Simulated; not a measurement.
# C₂H₁₁BClNSi: single points with varied inputs, part 2 of 2

Gaussian basis; the settings change from run to run.

## (8) revPBE0/def2-TZVP

Options: charge +1, multiplicity 2, D4 dispersion.

The input, in.yaml:

```yaml
crystal:
  periodic: [false, false, false]
  atoms:
    - {symbol: C, position_ang: [-0.833620, 0.577451, -1.247653]}
    - {symbol: B, position_ang: [0.047230, -0.541473, -0.520065]}
    - {symbol: C, position_ang: [-0.627834, -1.982758, -0.371895]}
    - {symbol: Cl, position_ang: [1.772668, -0.676990, -1.284566]}
    - {symbol: N, position_ang: [0.413239, -0.029953, 1.020949]}
    - {symbol: Si, position_ang: [0.935221, 1.693923, 1.174201]}
    - {symbol: H, position_ang: [-0.339024, 1.549779, -1.352494]}
    - {symbol: H, position_ang: [-1.064957, 0.246311, -2.263540]}
    - {symbol: H, position_ang: [-1.794326, 0.743978, -0.744557]}
    - {symbol: H, position_ang: [-1.600890, -1.931977, 0.134332]}
    - {symbol: H, position_ang: [-0.811591, -2.416361, -1.358310]}
    - {symbol: H, position_ang: [-0.003173, -2.699077, 0.173487]}
    - {symbol: H, position_ang: [1.139474, -0.665824, 1.344725]}
    - {symbol: H, position_ang: [-0.405193, -0.205480, 1.601216]}
    - {symbol: H, position_ang: [-0.310375, 2.487471, 1.240019]}
    - {symbol: H, position_ang: [1.669785, 1.799016, 2.459298]}
    - {symbol: H, position_ang: [1.794567, 2.051564, 0.035354]}
basis:
  gaussian: {orbitals: def2-TZVP}
total_charge: 1
magnetization: {spin_polarized: true, initial_magnetization: 1}
hamiltonian: {xc: {name: revPBE0}, dispersion: d4}
output: {forces: true}
```

Command:

```sh
> dft run in.yaml --threads 4 --pin off --events-out ev --progress --plain --max-ram 11315MiB
```

The program printed, cut to the lines that bear on the results:

```text
Functional definition: revPBE0
  name "revPBE0"
  cite "Zhang & Yang, Phys. Rev. Lett. 80, 890 (1998) doi:10.1103/PhysRevLett.80.890"
  cite "Adamo & Barone, J. Chem. Phys. 110, 6158 (1999) doi:10.1063/1.478522"
  cite "Perdew, Burke & Ernzerhof, Phys. Rev. Lett. 77, 3865 (1996) doi:10.1103/PhysRevLett.77.3865"
[...]
1704 factors; their error is unknown
[...]
mean field -24810.36784266 eV, -911.7642011463 hartree, gradient 1.2e-5 eV, S^2 0.754566; 2 other end points of the search recorded, 0 dependent functions left out
[...]
reference -24810.36788971 eV, -911.7642028756 hartree; 33, 32 occupied and 231, 232 virtual orbitals, 1704 factors
Total energy: -24811.31095460 eV, -911.7988598708 hartree
Atom 0 at    -0.833620     0.577451    -1.247653 Å, force    -1.048519     0.452518    -1.258535 eV/Å
[...]
Atom 7 at    -1.064957     0.246311    -2.263540 Å, force    -0.013491    -0.024119     0.027168 eV/Å
Atom 8 at    -1.794326     0.743978    -0.744557 Å, force     0.184707    -0.301673     0.189670 eV/Å
Atom 9 at    -1.600890    -1.931977     0.134332 Å, force     0.153727     0.448920    -0.048600 eV/Å
Atom 10 at    -0.811591    -2.416361    -1.358310 Å, force     0.018755     0.091989    -0.013546 eV/Å
Atom 11 at    -0.003173    -2.699077     0.173487 Å, force     0.203945     0.310581     0.007402 eV/Å
Atom 12 at     1.139474    -0.665824     1.344725 Å, force    -0.004428     0.062961     0.248795 eV/Å
Atom 13 at    -0.405193    -0.205480     1.601216 Å, force    -0.000887     0.026913     0.092582 eV/Å
Atom 14 at    -0.310375     2.487471     1.240019 Å, force    -0.014672    -0.112429    -0.119647 eV/Å
Atom 15 at     1.669785     1.799016     2.459298 Å, force    -0.024230    -0.125252    -0.106584 eV/Å
Atom 16 at     1.794567     2.051564     0.035354 Å, force     0.001447    -0.174311    -0.169535 eV/Å
Dipole moment:    -0.283842    -0.124242     0.480758 e Å
```

Run time: 18 s. Hardware: 4 threads of Arm Neoverse V2, shared host; peak memory 1.2 GiB.

Largest force 2.894 eV/Å, ⟨S²⟩ 0.755.

## (9) B97M-V/def2-mTZVPP

Edit in.yaml of step 8 so:

```diff
@@ -21,6 +21,3 @@
 basis:
-  gaussian: {orbitals: def2-TZVP}
-total_charge: 1
-magnetization: {spin_polarized: true, initial_magnetization: 1}
-hamiltonian: {xc: {name: revPBE0}, dispersion: d4}
-output: {forces: true}
+  gaussian: {orbitals: def2-mTZVPP}
+hamiltonian: {xc: {name: B97M-V}}
```

The command is unchanged.

The program printed, cut to the lines that bear on the results:

```text
Functional definition: B97M-V
  name "B97M-V"
  cite "Mardirossian & Head-Gordon, J. Chem. Phys. 142, 074111 (2015) doi:10.1063/1.4907719"
  cite "Becke, J. Chem. Phys. 107, 8554 (1997) doi:10.1063/1.475007"
  cite "Vydrov & Van Voorhis, J. Chem. Phys. 133, 244103 (2010) doi:10.1063/1.3521275"
  # Of w^i u^j: cxij and so on, Table III.
[...]
  gx(w, u) = cx00 + cx01*u + cx02*u^2 + (cx10 + cx11*u)*w
  gss(w, u) = css00 + css02*u^2 + css10*w + (css32*w^3 + css42*w^4)*u^2
  gos(w, u) = cos00 + cos01*u + cos03*u^3 + cos10*w + cos32*w^3*u^2
[...]
      + integral(e_c_pw_mod_opposite_spin*gos(b97_w_opposite, b97_u_opposite)) + vv10(b, c)
1840 factors; their error is unknown
[...]
mean field -24819.53929666 eV, -912.1012458643 hartree, gradient 5.8e-5 eV, S^2 0.000000; 0 other end points of the search recorded, 0 dependent functions left out
reference -24819.53936829 eV, -912.1012484967 hartree; 33, 33 occupied and 157, 157 virtual orbitals, 1840 factors
Total energy: -24819.53936829 eV, -912.1012484967 hartree
```

Run time: 12 s. Hardware: 4 threads of Arm Neoverse V2, shared host.

## (10) The runs in one table

```
             level  charge  multiplicity  geometry  functions  energy (eV)   time
 rPW86-PBE/cc-pVDZ       0             1    scaled        147   -24841.302  6.5 s
  MP2/x2c-TZVPPall       0             1   relaxed        362   -24843.475   39 s
 B3LYP/aug-pcseg-2       0             1   relaxed        537   -24878.890   50 s
PBE-QIDH/def2-SVPD       1             2    scaled        219   -24780.206  100 s
   HSE06/def2-SVPD       0             1    shaken        219   -24782.988    7 s
  PBEsol/6-31++G**       0             1    shaken        188   -24803.237   16 s
 revPBE0/def2-TZVP       1             2   relaxed        264   -24811.311   18 s
B97M-V/def2-mTZVPP       0             1   relaxed        190   -24819.539   12 s
```

## (11) Results

This closing draws on all 2 parts.

```
                                         quantity                      value
                                             runs                          8
                                         quickest   rPW86-PBE/cc-pVDZ, 6.5 s
                                          slowest  PBE-QIDH/def2-SVPD, 100 s
spread of total energies, same state and geometry                    59.4 eV
```

PBE-QIDH/def2-SVPD took 15 times as long as rPW86-PBE/cc-pVDZ. The jobs differ in tasks and options as well as level. Total energies at one charge and spin differ by 59 eV between levels, so only differences within one level mean anything. Some of these runs are scalar-relativistic and others not, which shifts the totals of all-electron atoms past neon by eV; core potentials, where a basis has them, take the core out of the total altogether. At the PBE0-D4/def2-TZVP geometry and in the same state, runs without warnings or point charges leave forces up to 0.28 eV/Å (B3LYP/aug-pcseg-2), against 42.0 eV/Å where the atoms were moved.
